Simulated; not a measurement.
# NaAu2: a trial structure relaxed

Where does NaAu2 go from the start given, structure reported for this formula (Fd-3m, No. 227)?

Method: DFT PBE, scalar-relativistic, plane waves, PAW.

## 1. The starting structure

It takes space group Fd-3m (No. 227, cubic). Conventional cell: a = 7.790 Å, b = 7.790 Å, c = 7.790 Å, α = 90.00°, β = 90.00°, γ = 90.00°. Na (site symmetry -43m) is surrounded by 12 Au at 3.23 Å and 4 Na at 3.37 Å. Around Au (site symmetry -3m) lie 6 Au at 2.75 Å.

Structure file:

```cif
data_structure
_symmetry_space_group_name_H-M 'P 1'
_symmetry_Int_Tables_number 1
_cell_length_a 5.5084
_cell_length_b 5.5084
_cell_length_c 5.5084
_cell_angle_alpha 60.000
_cell_angle_beta 60.000
_cell_angle_gamma 60.000
_cell_volume 118.18
loop_
_atom_site_label
_atom_site_type_symbol
_atom_site_fract_x
_atom_site_fract_y
_atom_site_fract_z
_atom_site_occupancy
Na1 Na 0.50000 0.50000 0.50000 1
Na2 Na 0.75000 0.75000 0.75000 1
Au1 Au 0.12500 0.12500 0.12500 1
Au2 Au 0.62500 0.12500 0.12500 1
Au3 Au 0.12500 0.12500 0.62500 1
Au4 Au 0.12500 0.62500 0.12500 1
```

## 2. A first look at the start

The input, input.yaml:

```yaml
crystal:
  lattice:
    - [0.0, 3.895, 3.895]
    - [3.895, 0.0, 3.895]
    - [3.895, 3.895, 0.0]
  atoms:
    - { symbol: Na, position: [0.5, 0.5, 0.5] }
    - { symbol: Na, position: [0.75, 0.75, 0.75] }
    - { symbol: Au, position: [0.125, 0.125, 0.125] }
    - { symbol: Au, position: [0.625, 0.125, 0.125] }
    - { symbol: Au, position: [0.125, 0.125, 0.625] }
    - { symbol: Au, position: [0.125, 0.625, 0.125] }
basis:
  ecutwfc: 420
kpoints:
  mp_grid: { grid: [4, 4, 4] }
hamiltonian:
  xc: pbe
scf:
  occupations: { method: gaussian, width: 0.1 }
  lower_state_search: "off"
output:
  forces: true
  stress: true
  eigenvalues: true
```

Command:

```bash
$ dft run input.yaml --threads 1 --pin off --max-ram 2560MiB --backend cpu --events-out ev --progress --plain --runs-dir out
```

Log (excerpt; [...] marks lines left out):

```text
[...]
SCF converged after 6 iterations
Free energy (F): -55572.244116 eV
[...]
E sigma→0 (E₀):  -55572.234674 eV
Entropy (-TS):   -0.018884 eV (-3.147 meV/atom)
Fermi energy:    13.823994 eV
[...]
--- Forces (eV/Å), atoms counted from 1 ---
  atom   1  Na     0.00000000     0.00000000     0.00000000
  atom   2  Na    -0.00000000    -0.00000000     0.00000000
  atom   3  Au     0.00000000    -0.00000000     0.00000000
  atom   4  Au     0.00000000    -0.00000000     0.00000000
  atom   5  Au     0.00000000    -0.00000000    -0.00000000
  atom   6  Au     0.00000000    -0.00000000    -0.00000000
[...]
--- Stress (GPa, compression-positive) ---
        4.569414       0.000000       0.000000
        0.000000       4.569414       0.000000
        0.000000       0.000000       4.569414
  P = ⅓ Tr σ = 4.5694 GPa (45.694 kbar)
--- Band table (eV; the first three rows and the last of 8) ---
[...]
```

It took 5.3 s on 1 thread of Intel Xeon Platinum 8259CL at 2.50GHz (Skylake/Cascade Lake), shared host; peak memory 0.44 GiB.

From the probe: pressure 4.6 GPa, largest force 0.00 eV/Å, gap on this mesh none (metal). Stress or forces are large, so a loose relaxation on a coarse mesh comes first.

## 3. Rough relaxation on the coarse mesh

Changes to input.yaml since step 2:

```diff
@@ -25 +25,6 @@
   eigenvalues: true
+relax:
+  adjacent_minimum: "off"
+  f_tol: 0.04
+  max_steps: 70
+  cell: { stress_tol: 0.4 }
```

Command:

```bash
$ dft run input.yaml --threads 1 --pin off --max-ram 2560MiB --backend cpu --events-out ev --progress --plain --runs-dir out
```

Log:

```text
Warning: RAYON_NUM_THREADS=1 ignored (pool sized by the plan → 1); use --threads N
Engine: dft, x86_64-unknown-linux-gnu
Pseudopotentials: kind: paw
Pseudopotential: Na, paw, valence charge 9, recommended cutoff 420 eV (normal), Na.paw
Pseudopotential: Au, paw, valence charge 19, recommended cutoff 420 eV (normal), Au.paw
Functional definition: PBE
  parameter kappa = 0.804
  parameter beta = 0.06672455060314922
  exchange = pbe_x(kappa = kappa, mu = beta*pi^2/3)
  correlation = pbe_c(beta = beta)
Crystal: 6 atoms, lattice volume = 118.182 Å³
Basis set: ecut = 420 eV, 2277 PW (Γ), exchange–correlation on 80×80×80 points (8 copies of the dense FFT grid, shifted against one another)
Bands: 57, of which v1, the nominal top of the filled ones, is band 47 counted from 1 (46 counted from 0)
Symmetry: 48 space group operations
Space group: Fd-3m (ITA 227), of the structure as read, at distance tolerance 4.9e-5 Å
k-points: 8 of 64
Non-local potential: Na, projectors of the file, l = 0: 3, l = 1: 2, l = 2: 1
Non-local potential: Au, projectors of the file, l = 0: 3, l = 1: 2, l = 2: 2, l = 3: 1
PAW form: soft (Blöchl's): semilocal exchange-correlation on the pseudo side does not see the compensation charge
PAW one-centre angular grid: Na, 110 points (default); XC on 64 Gauss nodes
PAW one-centre angular grid: Au, 590 points (default); XC on 64 Gauss nodes
Initial density: superposition of atomic densities (neutral atoms: chi_scale 0, normalization atom), corrected by the library's trained network
Initial wavefunctions: pseudopotential atomic-orbital guess
Functional: x = pbe(κ = 0.804, μ = 0.2195149727645171), c = pbe(β = 0.06672455060314922)
SCF iter   1: F=—  HF=-55572.240819 eV  |F-HF|=—  |Δ(HF+E_count)|=         —  Δρ=1.68e-3  dr2=1.31e-3  ethr=1.77e-3  ⟨swp⟩=6.5  Hψ=1593  notcnv=0  defer=14
preconditioner: auto → LDOS  [insulator: Δε(μ)=0.112 eV  Ē_g=13.571 eV  σ=0.100 eV  W_gap=0.54  n_scr=26 (ndim 8)  ℏωp=26.0 eV  f_vac=0.037  D(μ)=3.71/eV (n_scr^D=26)  ε∞_Penn≈4.7  β→1.0]
SCF iter   2: F=—  HF=-55572.244113 eV  |F-HF|=—  |Δ(HF+E_count)|=   3.29e-3  Δρ=3.49e-4  dr2=1.51e-4  ethr=1.39e-6  ⟨swp⟩=2.1  Hψ=900  notcnv=0  defer=15
SCF iter   3: F=—  HF=-55572.244131 eV  |F-HF|=—  |Δ(HF+E_count)|=   1.85e-5  Δρ=1.53e-4  dr2=2.67e-5  ethr=1.61e-7  ⟨swp⟩=2.0  Hψ=674  notcnv=0  defer=15
SCF iter   4: F=—  HF=-55572.244119 eV  |F-HF|=—  |Δ(HF+E_count)|=   1.22e-5  Δρ=8.36e-5  dr2=6.60e-6  ethr=2.84e-8  ⟨swp⟩=2.0  Hψ=674  notcnv=0  defer=15
SCF iter   5: F=—  HF=-55572.244116 eV  |F-HF|=—  |Δ(HF+E_count)|=   2.74e-6  Δρ=1.58e-5  dr2=2.27e-7  ethr=7.02e-9  ⟨swp⟩=2.0  Hψ=674  notcnv=0  defer=15
SCF iter   6: F=-55572.244116 eV  HF=-55572.244116 eV  |F-HF|=4.09e-8  |Δ(HF+E_count)|=   8.59e-8  Δρ=7.26e-6  dr2=6.78e-8  ethr=1.06e-10  ⟨swp⟩=9.2  Hψ=1940  notcnv=0
SCF 1 converged in 6 iterations: F = -55572.244116 eV  dr2 = 6.78e-8
relax step   1: F+E_penalty+E_count = -55572.24411627 eV  Δ(F+E_penalty+E_count) = +0.000e0 eV  max|allowed force component| = 9.637e-18 eV/Å  Δτ_max = 0.0000 Å  P = +4.569 GPa  Ω = 118.182 Å³  (6 SCF iters, dr2 threshold 1.00e-7 eV, accepted)
Crystal: 6 atoms, lattice volume = 128.354 Å³
Basis set: ecut = 420 eV, 2565 PW (Γ), exchange–correlation on 80×80×80 points (8 copies of the dense FFT grid, shifted against one another)
Initial density: handed on by an earlier stage of this run
Initial wavefunctions: those handed on with the density
iter 1 solved again at ethr=2.66e-4 eV; its pass at ethr=3.10e-3 eV (dr2=2.50e-1 eV) is discarded
SCF iter   1: F=—  HF=-55572.401500 eV  |F-HF|=—  |Δ(HF+E_count)|=         —  Δρ=1.04e-2  dr2=2.62e-1  ethr=2.66e-4  ⟨swp⟩=1.5  Hψ=1912  notcnv=0
preconditioner: auto → LDOS  [insulator: Δε(μ)=0.197 eV  Ē_g=13.065 eV  σ=0.100 eV  W_gap=0.53  n_scr=26 (ndim 8)  ℏωp=25.0 eV  f_vac=0.047  D(μ)=5.41/eV (n_scr^D=58)  ε∞_Penn≈4.7  β→1.0]
SCF iter   2: F=—  HF=-55572.330469 eV  |F-HF|=—  |Δ(HF+E_count)|=   7.10e-2  Δρ=6.48e-3  dr2=4.39e-2  ethr=2.66e-4  ⟨swp⟩=2.1  Hψ=718  notcnv=0
SCF iter   3: F=—  HF=-55572.326164 eV  |F-HF|=—  |Δ(HF+E_count)|=   4.31e-3  Δρ=3.17e-3  dr2=2.12e-2  ethr=4.67e-5  ⟨swp⟩=2.4  Hψ=854  notcnv=0
SCF iter   4: F=—  HF=-55572.322232 eV  |F-HF|=—  |Δ(HF+E_count)|=   3.93e-3  Δρ=1.26e-3  dr2=4.41e-3  ethr=2.26e-5  ⟨swp⟩=1.8  Hψ=541  notcnv=0
SCF iter   5: F=—  HF=-55572.321153 eV  |F-HF|=—  |Δ(HF+E_count)|=   1.08e-3  Δρ=3.72e-4  dr2=2.89e-4  ethr=4.70e-6  ⟨swp⟩=2.2  Hψ=656  notcnv=0
SCF iter   6: F=—  HF=-55572.321077 eV  |F-HF|=—  |Δ(HF+E_count)|=   7.60e-5  Δρ=6.58e-5  dr2=5.18e-6  ethr=3.08e-7  ⟨swp⟩=2.0  Hψ=675  notcnv=0
SCF iter   7: F=-55572.321083 eV  HF=-55572.321083 eV  |F-HF|=8.22e-8  |Δ(HF+E_count)|=   6.46e-6  Δρ=1.23e-5  dr2=1.41e-7  ethr=6.38e-10  ⟨swp⟩=9.0  Hψ=1941  notcnv=0
SCF 2 converged in 7 iterations: F = -55572.321083 eV  dr2 = 1.41e-7
relax step   2: F+E_penalty+E_count = -55572.32108331 eV  Δ(F+E_penalty+E_count) = -7.697e-2 eV  max|allowed force component| = 9.252e-18 eV/Å  Δτ_max = 0.0000 Å  P = -1.523 GPa  Ω = 128.354 Å³  energy of the carried Pulay correction = -2.331e-3 eV  (7 SCF iters, dr2 threshold 6.00e-7 eV, accepted)
Crystal: 6 atoms, lattice volume = 125.651 Å³
Basis set: ecut = 420 eV, 2445 PW (Γ), exchange–correlation on 80×80×80 points (8 copies of the dense FFT grid, shifted against one another)
iter 1 solved again at ethr=1.90e-5 eV; its pass at ethr=3.10e-3 eV (dr2=1.79e-2 eV) is discarded
SCF iter   1: F=—  HF=-55572.341638 eV  |F-HF|=—  |Δ(HF+E_count)|=         —  Δρ=2.73e-3  dr2=1.71e-2  ethr=1.90e-5  ⟨swp⟩=1.1  Hψ=1789  notcnv=0
preconditioner: auto → LDOS  [metal: Δε(μ)=0.081 eV  Ē_g=13.152 eV  σ=0.100 eV  W_gap=0.41  n_scr=26 (ndim 8)  ℏωp=25.2 eV  f_vac=0.049  D(μ)=4.72/eV (n_scr^D=26)  β→1.0]
SCF iter   2: F=—  HF=-55572.337508 eV  |F-HF|=—  |Δ(HF+E_count)|=   4.13e-3  Δρ=1.99e-3  dr2=3.99e-3  ethr=1.82e-5  ⟨swp⟩=2.0  Hψ=642  notcnv=0
SCF iter   3: F=—  HF=-55572.336869 eV  |F-HF|=—  |Δ(HF+E_count)|=   6.39e-4  Δρ=7.39e-4  dr2=1.19e-3  ethr=4.24e-6  ⟨swp⟩=2.0  Hψ=796  notcnv=0
SCF iter   4: F=—  HF=-55572.336614 eV  |F-HF|=—  |Δ(HF+E_count)|=   2.55e-4  Δρ=2.38e-4  dr2=1.74e-4  ethr=1.27e-6  ⟨swp⟩=2.8  Hψ=630  notcnv=0
SCF iter   5: F=—  HF=-55572.336582 eV  |F-HF|=—  |Δ(HF+E_count)|=   3.28e-5  Δρ=8.56e-5  dr2=1.19e-5  ethr=1.85e-7  ⟨swp⟩=2.1  Hψ=692  notcnv=0
SCF iter   6: F=-55572.336579 eV  HF=-55572.336579 eV  |F-HF|=3.37e-7  |Δ(HF+E_count)|=   3.00e-6  Δρ=1.82e-5  dr2=3.07e-7  ethr=6.38e-10  ⟨swp⟩=4.8  Hψ=1998  notcnv=0
SCF 3 converged in 6 iterations: F = -55572.336579 eV  dr2 = 3.07e-7
relax step   3: F+E_penalty+E_count = -55572.33657899 eV  Δ(F+E_penalty+E_count) = -1.550e-2 eV  max|allowed force component| = 4.337e-18 eV/Å  Δτ_max = 0.0000 Å  P = -0.212 GPa  Ω = 125.651 Å³  energy of the carried Pulay correction = -1.730e-3 eV  (6 SCF iters, dr2 threshold 6.00e-7 eV, accepted)
Initial wavefunctions: pseudopotential atomic-orbital guess (no wavefunctions were taken with the density)
iter 1 solved again at ethr=9.30e-8 eV; its pass at ethr=3.10e-3 eV (dr2=8.74e-5 eV) is discarded
SCF iter   1: F=—  HF=-55572.334357 eV  |F-HF|=—  |Δ(HF+E_count)|=         —  Δρ=4.95e-4  dr2=9.14e-6  ethr=9.30e-8  ⟨swp⟩=3.0  Hψ=2713  notcnv=0
preconditioner: auto → LDOS  [metal: Δε(μ)=0.081 eV  Ē_g=13.162 eV  σ=0.100 eV  W_gap=0.42  n_scr=26 (ndim 8)  ℏωp=25.2 eV  f_vac=0.047  D(μ)=4.75/eV (n_scr^D=26)  β→1.0]
SCF iter   2: F=—  HF=-55572.338096 eV  |F-HF|=—  |Δ(HF+E_count)|=   3.74e-3  Δρ=4.72e-5  dr2=1.87e-6  ethr=9.72e-9  ⟨swp⟩=2.0  Hψ=838  notcnv=0
SCF iter   3: F=—  HF=-55572.338089 eV  |F-HF|=—  |Δ(HF+E_count)|=   6.39e-6  Δρ=2.55e-5  dr2=7.26e-7  ethr=1.99e-9  ⟨swp⟩=2.0  Hψ=834  notcnv=0
SCF iter   4: F=—  HF=-55572.338090 eV  |F-HF|=—  |Δ(HF+E_count)|=   4.61e-7  Δρ=9.35e-6  dr2=9.40e-8  ethr=7.73e-10  ⟨swp⟩=2.8  Hψ=652  notcnv=0
SCF iter   5: F=—  HF=-55572.338090 eV  |F-HF|=—  |Δ(HF+E_count)|=   1.46e-8  Δρ=2.62e-6  dr2=1.12e-8  ethr=1.00e-10  ⟨swp⟩=2.4  Hψ=739  notcnv=0
SCF iter   6: F=-55572.338090 eV  HF=-55572.338090 eV  |F-HF|=1.04e-9  |Δ(HF+E_count)|=   1.10e-9  Δρ=5.20e-7  dr2=5.00e-10  ethr=4.09e-12  ⟨swp⟩=5.1  Hψ=1561  notcnv=0
SCF 4 converged in 6 iterations: F = -55572.338090 eV  dr2 = 5.00e-10
relax step   4: F+E_penalty+E_count = -55572.33808993 eV  Δ(F+E_penalty+E_count) = -1.511e-3 eV  max|allowed force component| = 6.843e-18 eV/Å  Δτ_max = 0.0000 Å  P = -0.223 GPa  Ω = 125.651 Å³  stress off target by 2.23e-1 GPa  SCF on the basis re-selected at this cell (its energy is not comparable with the rows above)  (6 SCF iters)
basis re-selected at this cell: Δ(F+E_penalty+E_count) = -1.511e-3 eV, ΔP = -0.011 GPa vs the last step (what re-selecting the basis moved, of the pressure what is left beyond the Pulay correction that the steps carried, after the strain that the cell walked since its last selection, with what the two solves' SCF thresholds leave and, on support functions, any second-order correction that the steps lacked; it is no measure of the basis error at this ecutwfc). This SCF's stress stands 2.23e-1 GPa from its target on what of the cell is left free (relax.cell.stress_tol is 4.00e-1 GPa) and its largest allowed force component is 6.84e-18 eV/Å (relax.f_tol is 4.00e-2 eV/Å): within both
SCF converged after 6 iterations
Free energy (F): -55572.338090 eV
Harris-Foulkes:  -55572.338090 eV  (|F-HF|=1.04e-9)
Internal energy: -55572.314340 eV  (E = F + TS)
E sigma→0 (E₀):  -55572.326215 eV
Entropy (-TS):   -0.023750 eV (-3.958 meV/atom)
Fermi energy:    12.726365 eV
--- Per-component energies (eV) ---
  E_band       = -1749.648836
  E_kinetic    = 2660.244586
  E_local      = -12346.568562  (includes V_loc(G=0)·N_el)
  E_nonlocal   = 522.463628
  E_hartree    = 5070.277627
  E_xc         = -990.707190
  E_vxc        = -1201.764155  (∫ρ·V_xc dr)
  E_paw        = -39351.403114  (= ΣΔE_a)
  E_vpaw       = -1524.586770  (= ΣTr[D̂ρ^β])
  E_aug_tail   = 0.005650  (compensation charges beyond the density's cutoff)
  E_ewald      = -11136.626965
  E_smearing   = -0.023750  (= −TS)
  E_closure    = -0.000000  (closes the sum)
  Σ components = -55572.338090   (vs F -55572.338090, Δ=0.00e0)
--- Forces (eV/Å), atoms counted from 1 ---
  atom   1  Na    -0.00000000    -0.00000000    -0.00000000
  atom   2  Na    -0.00000000     0.00000000     0.00000000
  atom   3  Au     0.00000000    -0.00000000     0.00000000
  atom   4  Au     0.00000000    -0.00000000    -0.00000000
  atom   5  Au     0.00000000    -0.00000000     0.00000000
  atom   6  Au     0.00000000    -0.00000000    -0.00000000
  max |Σ_I F_I| component: 9.25e-18 eV/Å
--- Stress (GPa, compression-positive) ---
       -0.222947       0.000000       0.000000
        0.000000      -0.222947       0.000000
        0.000000       0.000000      -0.222947
  P = ⅓ Tr σ = -0.2229 GPa (-2.229 kbar)
--- Band table (eV; the first three rows and the last of 8) ---
  k-point 0: bands = ["-93.2851", "-93.2731", "-93.2731", "-93.2731", "-44.9328", "-44.7788", "-44.7788", "-44.7788", "-44.7184", "-44.7184", "-44.6448", "-44.6448", "-44.6448", "-44.6342", "-44.6342", "-44.6342", "-40.0774", "-40.0734", "-12.0097", "-12.0097", "-12.0097", "-11.9868", "-11.9868", "-11.9868", "3.7454", "6.0686", "6.0686", "6.0686", "6.1097", "6.8047", "6.8047", "7.1890", "7.1890", "7.1890", "9.0488", "9.0488", "9.0488", "9.1829", "9.1829", "9.1829", "9.2044", "9.2044", "10.6476", "10.6476", "10.6476", "12.3254", "13.2119", "13.2119", "13.2119", "15.3350", "15.3350", "15.5468", "15.5468", "15.5468", "17.3721", "19.2488", "19.2488"]
  k-point 1: bands = ["-93.2839", "-93.2743", "-93.2731", "-93.2731", "-44.9112", "-44.7765", "-44.7703", "-44.7703", "-44.7121", "-44.7121", "-44.6696", "-44.6542", "-44.6542", "-44.6398", "-44.6398", "-44.6342", "-40.0769", "-40.0738", "-12.0108", "-12.0108", "-12.0094", "-11.9876", "-11.9856", "-11.9856", "4.1682", "6.2019", "6.3029", "6.3029", "6.4263", "6.9841", "6.9841", "7.1932", "7.4276", "7.4276", "8.5858", "8.7269", "8.7269", "9.0338", "9.0648", "9.0648", "9.1537", "9.1537", "9.7609", "9.7609", "10.1311", "10.6475", "12.7500", "13.6012", "13.6012", "14.6341", "14.6341", "16.6787", "16.6787", "17.4560", "18.1154", "19.4924", "20.5511"]
  k-point 2: bands = ["-93.2821", "-93.2761", "-93.2731", "-93.2731", "-44.8852", "-44.7704", "-44.7618", "-44.7618", "-44.7024", "-44.6906", "-44.6906", "-44.6833", "-44.6833", "-44.6409", "-44.6409", "-44.6342", "-40.0763", "-40.0744", "-12.0118", "-12.0118", "-12.0098", "-11.9877", "-11.9845", "-11.9845", "4.7010", "6.4990", "6.4990", "6.6856", "6.8418", "7.4696", "7.5813", "7.5813", "7.8187", "7.9144", "7.9144", "7.9484", "8.1382", "8.1382", "8.3689", "8.3689", "9.0189", "9.1335", "9.1335", "9.2314", "9.2314", "10.6474", "12.6690", "13.9508", "13.9508", "14.1077", "14.1077", "17.4743", "18.5804", "18.5804", "18.9019", "19.5973", "19.5973"]
  k-point 7: bands = ["-93.2791", "-93.2791", "-93.2731", "-93.2731", "-44.8323", "-44.8323", "-44.7395", "-44.7395", "-44.7036", "-44.7036", "-44.6885", "-44.6885", "-44.6574", "-44.6574", "-44.6518", "-44.6518", "-40.0754", "-40.0754", "-12.0148", "-12.0148", "-11.9984", "-11.9984", "-11.9821", "-11.9821", "5.8338", "5.8338", "6.8107", "6.8107", "7.3806", "7.3806", "7.3832", "7.3832", "7.8868", "7.8868", "7.9637", "7.9637", "8.1053", "8.1053", "8.4262", "8.4262", "8.8723", "8.8723", "9.0360", "9.0360", "9.6252", "9.6252", "11.1044", "11.1044", "15.5285", "15.5285", "16.0120", "16.0120", "19.7334", "19.7334", "20.3786", "20.3786", "21.4666"]
--- Relaxed structure (3 steps of the walk, 3 accepted, 1 SCFs on fresh bases) ---
  F+E_penalty+E_count = -55572.33808993 eV   max|allowed force component| = 6.843e-18 eV/Å   (the final SCF, on the basis selected at the relaxed cell)
  cell:  # Å, volume = 125.6508 Å³
    - [-8.088903102221748e-34, 3.9753775040689816, 3.9753775040689816]
    - [3.9753775040689816, -3.184607520559741e-35, 3.9753775040689816]
    - [3.9753775040689816, 3.9753775040689816, -2.420301715625405e-34]
  atoms:
    - { symbol: Na, position: [0.5, 0.5, 0.5] }
    - { symbol: Na, position: [0.75, 0.75, 0.75] }
    - { symbol: Au, position: [0.125, 0.125, 0.125] }
    - { symbol: Au, position: [0.625, 0.125, 0.125] }
    - { symbol: Au, position: [0.125, 0.125, 0.625] }
    - { symbol: Au, position: [0.125, 0.625, 0.125] }
```

It took 21 s on 1 thread of Intel Xeon Platinum 8259CL at 2.50GHz (Skylake/Cascade Lake), shared host; peak memory 0.46 GiB.

Relaxation path:

```
step  E - E(step 1) (eV/cell)  largest force component (eV/Å)  pressure (GPa)  volume (Å³)
   1                   0.0000                          0.0000            4.57       118.18
   2                  -0.0770                          0.0000           -1.52       128.35
   3                  -0.0925                          0.0000           -0.21       125.65
   4                  -0.0940                          0.0000           -0.22       125.65
```

Step 1 is the start. Step 4 repeats the geometry before it on a plane-wave basis chosen anew for that cell, so its energy need not be comparable with the rows above.

Lengths and angles in the start's conventional setting:

|  | before | after | change |
| --- | --- | --- | --- |
| a (Å) | 7.790 | 7.951 | +2.1 % |
| b (Å) | 7.790 | 7.951 | +2.1 % |
| c (Å) | 7.790 | 7.951 | +2.1 % |
| volume (Å³/atom) | 19.70 | 20.94 | +6.3 % |
| shortest distance (Å) | 2.754 | 2.811 | +2.1 % |
| space group (0.01 Å) | Fd-3m | Fd-3m | same |

Forces and stress were held to the start's 48 operations: a distortion of lower symmetry was not tested.

[end of part 1 of 2]
